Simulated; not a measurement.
# CH4F2GeO: a spread of methods and bases, part 2 of 2

Gaussian basis; the settings change from run to run. The steps go on from the part before.

### 7 wB97/pcseg-2

Set apart from the defaults: multiplicity 3, atoms shaken by 0.03 Å, finite nuclei, the search for lower states set to off.

in.yaml

```yaml
crystal:
  periodic: [false, false, false]
  atoms:
    - {symbol: C, position_ang: [0.029910, -1.365697, -0.201318]}
    - {symbol: O, position_ang: [-0.187465, -0.404156, 0.771796]}
    - {symbol: Ge, position_ang: [-0.039218, 1.305680, 0.294956]}
    - {symbol: F, position_ang: [-1.238634, 1.636527, -0.869182]}
    - {symbol: F, position_ang: [1.448304, 1.616659, -0.408886]}
    - {symbol: H, position_ang: [-0.015526, -2.330094, 0.376751]}
    - {symbol: H, position_ang: [1.058623, -1.355130, -0.636681]}
    - {symbol: H, position_ang: [-0.740727, -1.408803, -0.975289]}
    - {symbol: H, position_ang: [-0.282233, 2.228792, 1.520568]}
basis:
  gaussian: {orbitals: pcseg-2, nuclear_model: gaussian}
magnetization: {spin_polarized: true, initial_magnetization: 2}
hamiltonian: {xc: {name: wB97}}
scf: {lower_state_search: off}
output: {forces: true}
```

The run is started by

```bash
dft run in.yaml --threads 4 --pin off --events-out ev --progress --plain --max-ram 10444MiB
```

Output (excerpt; [...] marks lines left out):

```text
Functional definition: wB97
  name "wB97"
  cite "Chai & Head-Gordon, J. Chem. Phys. 128, 084106 (2008) doi:10.1063/1.2834918"
  cite "Becke, J. Chem. Phys. 107, 8554 (1997) doi:10.1063/1.475007"
[...]
  # The coefficients of nought are those of the uniform gas.
[...]
      + integral(e_c_pw_opposite_spin*poly(b97_u_opposite, 1, cos1, cos2, cos3, cos4))
[...]
1204 factors; their error is unknown
358 factors; integrals over basis functions are off by at most 2.1e-5 eV
[...]
mean field -65103.88297784 eV, -2392.5235704389 hartree, gradient 2.3e-6 eV, S^2 2.008114; 0 other end points of the search recorded, 0 dependent functions left out
[...]
reference -65103.88297325 eV, -2392.5235702700 hartree; 35, 33 occupied and 184, 186 virtual orbitals, 1204 factors
Total energy: -65103.88297325 eV, -2392.5235702700 hartree
Atom 0 at     0.029910    -1.365697    -0.201318 Å, force     0.741376    -3.714639     1.220346 eV/Å
Atom 1 at    -0.187465    -0.404156     0.771796 Å, force    -0.967648    -6.253119     2.199419 eV/Å
Atom 2 at    -0.039218     1.305680     0.294956 Å, force    -0.390717     4.774817     0.417172 eV/Å
Atom 3 at    -1.238634     1.636527    -0.869182 Å, force    -1.867407     0.859441    -1.490647 eV/Å
Atom 4 at     1.448304     1.616659    -0.408886 Å, force     3.389419     1.393522    -1.512001 eV/Å
Atom 5 at    -0.015526    -2.330094     0.376751 Å, force    -0.127465     0.683577    -0.758687 eV/Å
Atom 6 at     1.058623    -1.355130    -0.636681 Å, force    -0.668245     0.882394    -0.096572 eV/Å
Atom 7 at    -0.740727    -1.408803    -0.975289 Å, force     0.055245     0.683607    -0.286279 eV/Å
Atom 8 at    -0.282233     2.228792     1.520568 Å, force    -0.164558     0.690400     0.307248 eV/Å
Dipole moment:    -0.043862    -0.991429     0.194235 e Å
Checks for a lower state left out: stability, starts, cluster_reference, orbital_swaps, neighbouring_geometries, increment
```

Wall time 14 s (4 threads of Arm Neoverse N1, shared host); peak memory 0.47 GiB.

Largest force 6.699 eV/Å, dipole 4.86 D, ⟨S²⟩ 2.008.

### 8 B97/cc-pVDZ

in.yaml

```yaml
crystal:
  periodic: [false, false, false]
  atoms:
    - {symbol: C, position_ang: [0.048150, -1.394725, -0.171455]}
    - {symbol: O, position_ang: [-0.126431, -0.372558, 0.799590]}
    - {symbol: Ge, position_ang: [-0.059639, 1.304841, 0.352431]}
    - {symbol: F, position_ang: [-1.222767, 1.610057, -0.880263]}
    - {symbol: F, position_ang: [1.442455, 1.624550, -0.426775]}
    - {symbol: H, position_ang: [-0.036644, -2.349901, 0.347878]}
    - {symbol: H, position_ang: [1.033854, -1.335429, -0.641792]}
    - {symbol: H, position_ang: [-0.721919, -1.345427, -0.946678]}
    - {symbol: H, position_ang: [-0.268658, 2.212391, 1.549965]}
basis:
  gaussian: {orbitals: cc-pVDZ}
hamiltonian: {xc: {name: B97}}
```

Same command.

Output (excerpt; [...] marks lines left out):

```text
Functional definition: B97
  name "B97"
  cite "Becke, J. Chem. Phys. 107, 8554 (1997) doi:10.1063/1.475007"
[...]
      + integral(e_c_pw_opposite_spin*poly(b97_u_opposite, cos0, cos1, cos2))
1015 factors; integrals over basis functions are off by at most 9.9e-4 eV
[...]
mean field -65097.06985069 eV, -2392.2731926341 hartree, gradient 3.9e-5 eV, S^2 0.000000; 0 other end points of the search recorded, 0 dependent functions left out
reference -65097.06987216 eV, -2392.2731934232 hartree; 34, 34 occupied and 69, 69 virtual orbitals, 1015 factors
Total energy: -65097.06987216 eV, -2392.2731934232 hartree
```

Run time: 4.4 s. Hardware: 4 threads of Arm Neoverse N1, shared host; peak memory 0.43 GiB.

### 9 PBEsol/aug-cc-pVTZ

Options: charge +1, multiplicity 2, density fitting with cc-pVTZ-jkfit.

Changes to in.yaml since step 8:

```diff
@@ -13,3 +13,6 @@
 basis:
-  gaussian: {orbitals: cc-pVDZ}
-hamiltonian: {xc: {name: B97}}
+  gaussian: {orbitals: aug-cc-pVTZ, fitting: {mean_field: cc-pVTZ-jkfit}}
+total_charge: 1
+magnetization: {spin_polarized: true, initial_magnetization: 1}
+hamiltonian: {xc: {name: PBEsol}}
+output: {forces: true}
```

Same command.

Output (excerpt; [...] marks lines left out):

```text
Functional definition: PBEsol
  name "PBEsol"
  cite "Perdew et al., Phys. Rev. Lett. 100, 136406 (2008) doi:10.1103/PhysRevLett.100.136406"
  cite "Perdew, Burke & Ernzerhof, Phys. Rev. Lett. 77, 3865 (1996) doi:10.1103/PhysRevLett.77.3865"
  parent pbesol
[...]
643 factors; integrals over basis functions are off by at most 8.4e-1 eV
[...]
mean field -65011.87618107 eV, -2389.1423830220 hartree, gradient 3.9e-6 eV, S^2 0.752294; 10 other end points of the search recorded, 0 dependent functions left out
[...]
reference -65011.87623229 eV, -2389.1423849043 hartree; 34, 33 occupied and 301, 302 virtual orbitals, 643 factors
Total energy: -65011.87623229 eV, -2389.1423849043 hartree
Atom 0 at     0.048150    -1.394725    -0.171455 Å, force    -0.466691    -0.256165     2.660866 eV/Å
Atom 1 at    -0.126431    -0.372558     0.799590 Å, force     0.171342    -3.604216    -0.878736 eV/Å
Atom 2 at    -0.059639     1.304841     0.352431 Å, force     0.085796     4.501846    -0.631526 eV/Å
Atom 3 at    -1.222767     1.610057    -0.880263 Å, force     0.028615    -0.589437     0.109106 eV/Å
Atom 4 at     1.442455     1.624550    -0.426775 Å, force    -0.060381    -0.590685     0.095215 eV/Å
Atom 5 at    -0.036644    -2.349901     0.347878 Å, force    -0.030419    -0.254422     0.210024 eV/Å
Atom 6 at     1.033854    -1.335429    -0.641792 Å, force     0.718494     0.478699    -0.781092 eV/Å
Atom 7 at    -0.721919    -1.345427    -0.946678 Å, force    -0.414930     0.477669    -0.978316 eV/Å
Atom 8 at    -0.268658     2.212391     1.549965 Å, force    -0.031826    -0.163291     0.194458 eV/Å
Dipole moment:    -0.035914    -1.129614     0.256325 e Å
```

Run time: 38 s. Hardware: 4 threads of Arm Neoverse N1, shared host; peak memory 0.97 GiB.

Largest force 4.547 eV/Å, ⟨S²⟩ 0.752.

### 10 BLYP/ANO-RCC-VTZP

Set apart from the defaults: charge +1, multiplicity 2, atoms shaken by 0.15 Å, D3(BJ) dispersion.

in.yaml

```yaml
crystal:
  periodic: [false, false, false]
  atoms:
    - {symbol: C, position_ang: [-0.361107, -1.520621, -0.116613]}
    - {symbol: O, position_ang: [-0.459005, -0.417342, 0.641528]}
    - {symbol: Ge, position_ang: [-0.107062, 1.328946, 0.383955]}
    - {symbol: F, position_ang: [-1.358036, 1.590669, -0.887226]}
    - {symbol: F, position_ang: [1.352887, 1.465041, -0.611248]}
    - {symbol: H, position_ang: [0.077801, -2.277921, 0.284064]}
    - {symbol: H, position_ang: [1.044037, -1.549857, -0.639517]}
    - {symbol: H, position_ang: [-0.545157, -1.194177, -1.066741]}
    - {symbol: H, position_ang: [-0.214202, 2.493675, 1.636045]}
basis:
  gaussian: {orbitals: ANO-RCC-VTZP}
total_charge: 1
magnetization: {spin_polarized: true, initial_magnetization: 1}
hamiltonian: {xc: {name: BLYP}, dispersion: d3bj}
```

The command is unchanged.

Output:

```text
Functional definition: BLYP
  name "BLYP"
  cite "Becke, Phys. Rev. A 38, 3098 (1988) doi:10.1103/PhysRevA.38.3098"
  cite "Lee, Yang & Parr, Phys. Rev. B 37, 785 (1988) doi:10.1103/PhysRevB.37.785"
  parameter beta = 0.0042
  parameter a = 0.04918
  parameter b = 0.132
  parameter c = 0.2533
  parameter d = 0.349
  exchange = b88_x(beta = beta)
  correlation = lyp_c(a = a, b = b, c = c, d = d)
1540 factors; their error is unknown
mean field evaluation 1: about -65665.9350 eV, gradient 9.3e1 eV
mean field evaluation 2: about -65349.7001 eV, gradient 2.7e2 eV
mean field evaluation 4: about -65670.8588 eV, gradient 7.5e1 eV
mean field evaluation 8: about -65696.5260 eV, gradient 2.5e0 eV
mean field evaluation 16: about -65696.5040 eV, gradient 1.4e-2 eV
mean field evaluation 32: about -65694.3755 eV, gradient 7.0e0 eV
mean field -65696.50402700 eV, -2414.3019923023 hartree, gradient 5.8e-5 eV, S^2 0.756121; 4 other end points of the search recorded, 0 dependent functions left out
reference -65696.50448157 eV, -2414.3020090074 hartree; 34, 33 occupied and 185, 186 virtual orbitals, 1540 factors
Total energy: -65696.84165739 eV, -2414.3143999903 hartree
Relativity: scalar
```

Run time: 21 s. Hardware: 4 threads of Arm Neoverse N1, shared host; peak memory 0.64 GiB.

⟨S²⟩ 0.756.

### 11 The runs in one table

```
             level  charge  multiplicity  geometry  functions  energy (eV)   time
     B97M-V/6-31G*       0             1    shaken        103   -65079.216   14 s
   RPBE/cc-pVTZ-DK       0             1   relaxed        219   -65704.901  3.3 s
    r2SCAN0/STO-3G       1             2   relaxed         42   -64322.555   14 s
   r2SCANh/pcseg-2       0             1   relaxed        219   -65103.565    9 s
    PBE0-DH/6-31G*       0             1   relaxed        103   -65076.085    3 s
      wB97/pcseg-2       0             3    shaken        219   -65103.883   14 s
       B97/cc-pVDZ       0             1   relaxed        103   -65097.070  4.4 s
PBEsol/aug-cc-pVTZ       1             2   relaxed        335   -65011.876   38 s
 BLYP/ANO-RCC-VTZP       1             2    shaken        219   -65696.842   21 s
```

### 12 Outcome

The summary covers parts 1 to 2.

```
                                         quantity                     value
                                             runs                         9
                                         quickest       PBE0-DH/6-31G*, 3 s
                                          slowest  PBEsol/aug-cc-pVTZ, 38 s
spread of total energies, same state and geometry                  628.8 eV
                  dipole, same state and geometry            1.40 to 1.51 D
```

**Reading.** PBEsol/aug-cc-pVTZ took 13 times as long as PBE0-DH/6-31G*. The jobs differ in tasks and options as well as level. Total energies at one charge and spin differ by 629 eV between levels, so only differences within one level mean anything. Some of these runs are scalar-relativistic and others not, which shifts the totals of all-electron atoms past neon by eV; core potentials, where a basis has them, take the core out of the total altogether. At the PBE0-D4/def2-TZVP geometry and in the same state, runs without warnings or point charges leave forces up to 1.11 eV/Å (RPBE/cc-pVTZ-DK), against 9.3 eV/Å where the atoms were moved.
